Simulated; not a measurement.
**ScHg: stress in a strained cell**

Aim: deform ScHg (equal xy, yz and zx engineering shear strains of -2 %) and compute stress, forces and field gradients with LAPW, PAW and all-electron datasets made for the crystal.

Program: an electronic-structure code. Level of theory: DFT PBEsol, scalar-relativistic. These are calculated values, not measurements.

## Step 1: Starting point

Symmetry: Pm-3m, No. 221, cubic system. Conventional cell: a = 3.480 Å, b = 3.480 Å, c = 3.480 Å, α = 90.00°, β = 90.00°, γ = 90.00°. Sc (site symmetry m-3m) has 8 Hg at 3.01 Å as nearest neighbours. Hg (site symmetry m-3m) has 8 Sc at 3.01 Å as nearest neighbours.

Structure file:

```
CELL_PARAMETERS angstrom
3.48000 0.00000 0.00000
0.00000 3.48000 0.00000
0.00000 0.00000 3.48000
ATOMIC_POSITIONS crystal
Sc 0.50000 0.50000 0.50000
Hg 0.00000 0.00000 0.00000
```

Atoms are numbered in the order of the input: Sc1, Hg2.

## Step 2: After the deformation

Space group Pm-3m before, R-3m after.

## Step 3: Full-potential LAPW

The input, input.yaml:

```yaml
crystal:
  lattice:
    - [3.48, -0.0348, -0.0348]
    - [-0.0348, 3.48, -0.0348]
    - [-0.0348, -0.0348, 3.48]
  atoms:
    - { symbol: Sc, position: [0.5, 0.5, 0.5] }
    - { symbol: Hg, position: [0.0, 0.0, 0.0] }
kpoints:
  mp_grid: { grid: [12, 12, 12] }
  band_path:
    path:
      - [0.0, 0.0, 0.0]
      - [0.5, 0.0, 0.0]
      - [0.5, -0.5, 0.5]
      - [0.4804921086, -0.5195078914, 0.4804921086]
      - [0.4804921086, 0.4804921086, 0.4804921086]
      - [0.0, 0.0, 0.0]
      - [0.5, -0.5, 0.0]
    npoints: 5
scf:
  occupations: { method: fermi_dirac, width: 0.08 }
hamiltonian:
  xc: pbesol
  pseudopotentials: { kind: all_electron, lapw: { basis_error: 0.0005 } }
output:
  forces: true
  stress: true
  eigenvalues: true
```

Run with:

```bash
$ dft run input.yaml --threads 1 --pin off --max-ram 3072MiB --backend cpu --events-out ev --progress --plain --runs-dir out
```

The program printed, shortened:

```text
LAPW: plane waves up to 7.835 Å⁻¹, error target 5.0e-4 eV per atom; small_component_spin mean_spin; Sc in spheres of 1.426 Å, 11 of its electrons in bands, Dirac shells []; Hg in spheres of 1.528 Å, 34 of its electrons in bands, Dirac shells []
[...]
Pseudopotentials: kind: all_electron
Pseudopotential: Sc, LAPW, valence charge 11, Koelling and Harmon's equation, gaussian nucleus
Pseudopotential: Hg, LAPW, valence charge 34, Koelling and Harmon's equation, gaussian nucleus
Functional definition: PBEsol
[...]
Crystal: 2 atoms, lattice volume = 42.131 Å³
Basis set: ecut = 233.89750543792738 eV, 353 PW (Γ), exchange–correlation at level 2
Bands: 27, of which v1, the nominal top of the filled ones, is band 23 counted from 1 (22 counted from 0)
Symmetry: 12 space group operations
Space group: R-3m (ITA 166), of the structure as read, at distance tolerance 3.5e-5 Å
k-points: 189 of 1728
[...]
SCF iter   1: F=—  HF=-554457.140941 eV  |F-HF|=—  |Δ(HF+E_count)|=         —  Δρ=2.05e-2  dr2=2.09e-1  ethr=4.64e-4  ⟨swp⟩=2.5  Hψ=32697  notcnv=0
[...]
the basis was enlarged: its passes take 116.4 KiB over the memory plan, 1 of 1 planned eigensolver slots
[...]
SCF iter  10: F=-554456.654034 eV  HF=-554456.654034 eV  |F-HF|=6.64e-9  |Δ(HF+E_count)|=   1.63e-8  Δρ=3.32e-6  dr2=1.02e-8  ethr=2.34e-10  ⟨swp⟩=2.0  Hψ=15555  notcnv=0
[...]
NSCF: frozen V_eff on 31 k-points
SCF converged after 10 iterations
Free energy (F): -554456.654034 eV
[...]
E sigma→0 (E₀):  -554456.631198 eV
Entropy (-TS):   -0.045671 eV (-22.836 meV/atom)
Fermi energy:    16.398710 eV
[...]
--- Forces (eV/Å), atoms counted from 1 ---
  atom   1  Sc     0.00000000    -0.00000000    -0.00000000
  atom   2  Hg    -0.00000000     0.00000000    -0.00000000
[...]
--- Stress (GPa, compression-positive) ---
       -0.816838       1.131338       1.131338
        1.131338      -0.816838       1.131338
        1.131338       1.131338      -0.816838
  P = ⅓ Tr σ = -0.8168 GPa (-8.168 kbar)
--- Band table (eV; the first three rows and the last of 189) ---
  k-point 0: bands = ["-99.1503", "-77.1749", "-77.1629", "-77.1629", "-77.1573", "-77.1505", "-77.1505", "-77.1493", "-47.5162", "-47.4975", "-47.4975", "-33.4570", "-12.1202", "-12.1123", "-12.1123", "7.7813", "8.3989", "8.3989", "9.1918", "9.2737", "9.2737", "16.7421", "16.7421", [...]
[...]
```

It took 60 s on 1 thread of Arm Neoverse V2, shared host; peak memory 0.72 GiB.

This run gives: pressure -0.82 GPa; no gap.

## Step 4: PAW on the default files

The input, input.yaml:

```yaml
crystal:
  lattice:
    - [3.48, -0.0348, -0.0348]
    - [-0.0348, 3.48, -0.0348]
    - [-0.0348, -0.0348, 3.48]
  atoms:
    - { symbol: Sc, position: [0.5, 0.5, 0.5] }
    - { symbol: Hg, position: [0.0, 0.0, 0.0] }
kpoints:
  mp_grid: { grid: [12, 12, 12] }
scf:
  occupations: { method: fermi_dirac, width: 0.08 }
hamiltonian:
  xc: pbesol
  pseudopotentials: { kind: paw }
output:
  forces: true
  stress: true
  eigenvalues: true
  efg: { contact_densities: true }
```

Run with:

```bash
$ dft run input.yaml --threads 1 --pin off --max-ram 3072MiB --backend cpu --events-out ev --progress --plain --runs-dir out
```

The program printed, shortened:

```text
Hg: output.efg is read without spin–orbit coupling, which moves field gradients at and beside such atoms by some per cent and up to a factor of two; PAW files take it under magnetization.noncollinear and magnetization.spin_orbit
[...]
Pseudopotentials: kind: paw
Pseudopotential: Sc, paw, valence charge 11, recommended cutoff 420 eV (normal)
Pseudopotential: Hg, paw, valence charge 20, recommended cutoff 420 eV (normal)
[... 1 set-up line as earlier in the session ...]
[...]
Crystal: 2 atoms, lattice volume = 42.131 Å³
Basis set: ecut = 420 eV, 817 PW (Γ), exchange–correlation on 48×48×48 points (8 copies of the dense FFT grid, shifted against one another)
Bands: 20, of which v1, the nominal top of the filled ones, is band 16 counted from 1 (15 counted from 0)
[... 2 set-up lines as earlier in the session ...]
k-points: 189 of 1728
[...]
  atom   2  Hg    -0.00000000     0.00000000    -0.00000000
[...]
--- Stress (GPa, compression-positive) ---
       -0.825311       1.131795       1.131795
        1.131795      -0.825311       1.131795
        1.131795       1.131795      -0.825311
  P = ⅓ Tr σ = -0.8253 GPa (-8.253 kbar)
--- PAW observables at the nuclei: V_zz in 10²¹ V/m², potentials from the cell's mean, atoms counted from 1 ---
  atom   1  Sc V_zz =    -0.426127   η = 0.0000   by run symmetry: allowed
            electrostatic potential = -2374.365014 V   contact ρ = 48427.186510 e/Å³
  atom   2  Hg V_zz =    -0.108812   η = 0.0000   by run symmetry: allowed
            electrostatic potential = -16793.634335 V   contact ρ = 14111834.597739 e/Å³
--- Band table (eV; the first three rows and the last of 189) ---
  k-point 0: bands = ["-101.0934", "-49.4570", "-49.4365", "-49.4365", "-35.3909", "-14.0561", "-14.0482", "-14.0482", "5.8452", "6.4635", "6.4635", "7.2549", "7.3376", "7.3376", "14.8067", "14.8067", "16.9501", "16.9501", "16.9812", "19.3493"]
[...]
```

Wall time 8.4 s (1 thread of Arm Neoverse V2, shared host); peak memory 0.47 GiB.

Result: pressure -0.83 GPa; no gap; Vzz Sc1 -0.43 (η = 0.00), Hg2 -0.11 (η = 0.00) (10²¹ V/m²).

## Step 5: Datasets made for this crystal

input.yaml: that of step 4 with these lines changed.

```diff
@@ -14,3 +14,3 @@
   xc: pbesol
-  pseudopotentials: { kind: paw }
+  pseudopotentials: { kind: all_electron, datasets: crystal }
 output:
```

Run with:

```bash
$ dft run input.yaml --threads 1 --pin off --max-ram 3072MiB --backend cpu --events-out ev --progress --plain --runs-dir out
```

The program printed, shortened:

```text
[...]
band count auto-derived: 21 (N_el = 31.0; filled up to band 16; 20 by the electrons, moments and atoms)
Hg: output.efg is read without spin–orbit coupling, which moves field gradients at and beside such atoms by some per cent and up to a factor of two; PAW files take it under magnetization.noncollinear and magnetization.spin_orbit
[...]
[... 1 set-up line as earlier in the session ...]
Pseudopotential: Sc, paw, valence charge 11, recommended cutoff 260 eV (normal), Koelling and Harmon's equation, gaussian nucleus
Pseudopotential: Hg, paw, valence charge 20, recommended cutoff 260 eV (normal), Koelling and Harmon's equation, gaussian nucleus
[... 1 set-up line as earlier in the session ...]
[...]
Crystal: 2 atoms, lattice volume = 42.131 Å³
Basis set: ecut = 260 eV, 413 PW (Γ), exchange–correlation on 40×40×40 points (8 copies of the dense FFT grid, shifted against one another)
[...]
  atom   1  Sc     0.00000000     0.00000000    -0.00000000
  atom   2  Hg    -0.00000000     0.00000000    -0.00000000
[...]
--- Stress (GPa, compression-positive) ---
       -0.815482       1.131544       1.131544
        1.131544      -0.815482       1.131544
        1.131544       1.131544      -0.815482
  P = ⅓ Tr σ = -0.8155 GPa (-8.155 kbar)
--- PAW observables at the nuclei: V_zz in 10²¹ V/m², potentials from the cell's mean, atoms counted from 1 ---
  atom   1  Sc V_zz =    -0.453433   η = 0.0000   by run symmetry: allowed
            electrostatic potential = -2372.958974 V   contact ρ = 48472.549182 e/Å³
  atom   2  Hg V_zz =    -0.098606   η = 0.0000   by run symmetry: allowed
            electrostatic potential = -16790.574945 V   contact ρ = 14102860.556902 e/Å³
--- Band table (eV; the first three rows and the last of 189) ---
  k-point 0: bands = ["-99.1502", "-47.5160", "-47.4974", "-47.4974", "-33.4568", "-12.1200", "-12.1121", "-12.1121", "7.7813", "8.3989", "8.3989", "9.1920", "9.2739", "9.2739", "16.7422", "16.7422", "18.8852", "18.8852", "18.9164"]
[...]
```

It took 25 s on 1 thread of Arm Neoverse V2, shared host; peak memory 0.69 GiB.

Result: pressure -0.82 GPa; no gap; Vzz Sc1 -0.45 (η = 0.00), Hg2 -0.10 (η = 0.00) (10²¹ V/m²).

## Step 6: Side by side

Stress (GPa, compression positive):

```
          method     xx     yy     zz    yz    xz    xy
            LAPW  -0.82  -0.82  -0.82  1.13  1.13  1.13
             PAW  -0.83  -0.83  -0.83  1.13  1.13  1.13
crystal datasets  -0.82  -0.82  -0.82  1.13  1.13  1.13
```

| method | pressure (GPa) | Vzz Sc1 (10²¹ V/m²) | Vzz Hg2 (10²¹ V/m²) | SCF cycles, all passes |
| --- | --- | --- | --- | --- |
| LAPW | -0.82 | – | – | 10 |
| PAW | -0.83 | -0.43 | -0.11 | 6 |
| crystal datasets | -0.82 | -0.45 | -0.10 | 9 |

## Step 7: Results

```
                                 quantity                                              value
                                 pressure  LAPW -0.82, PAW -0.83, crystal datasets -0.82 GPa
largest shear or deviatoric stress (LAPW)                                           1.13 GPa
```

What this shows: The largest part of the stress beyond the pressure is 1.13 GPa in size; the atoms are carried along and not relaxed. No run of the undeformed cell stands beside it, so the pressure holds what the given cell had before the change. PAW: stress within 0.01 GPa of LAPW. Crystal datasets: stress within 0.01 GPa of LAPW. Spin-orbit coupling is left out, though the cell holds Hg; in elements this heavy it can shift bands and gaps by tenths of an eV.
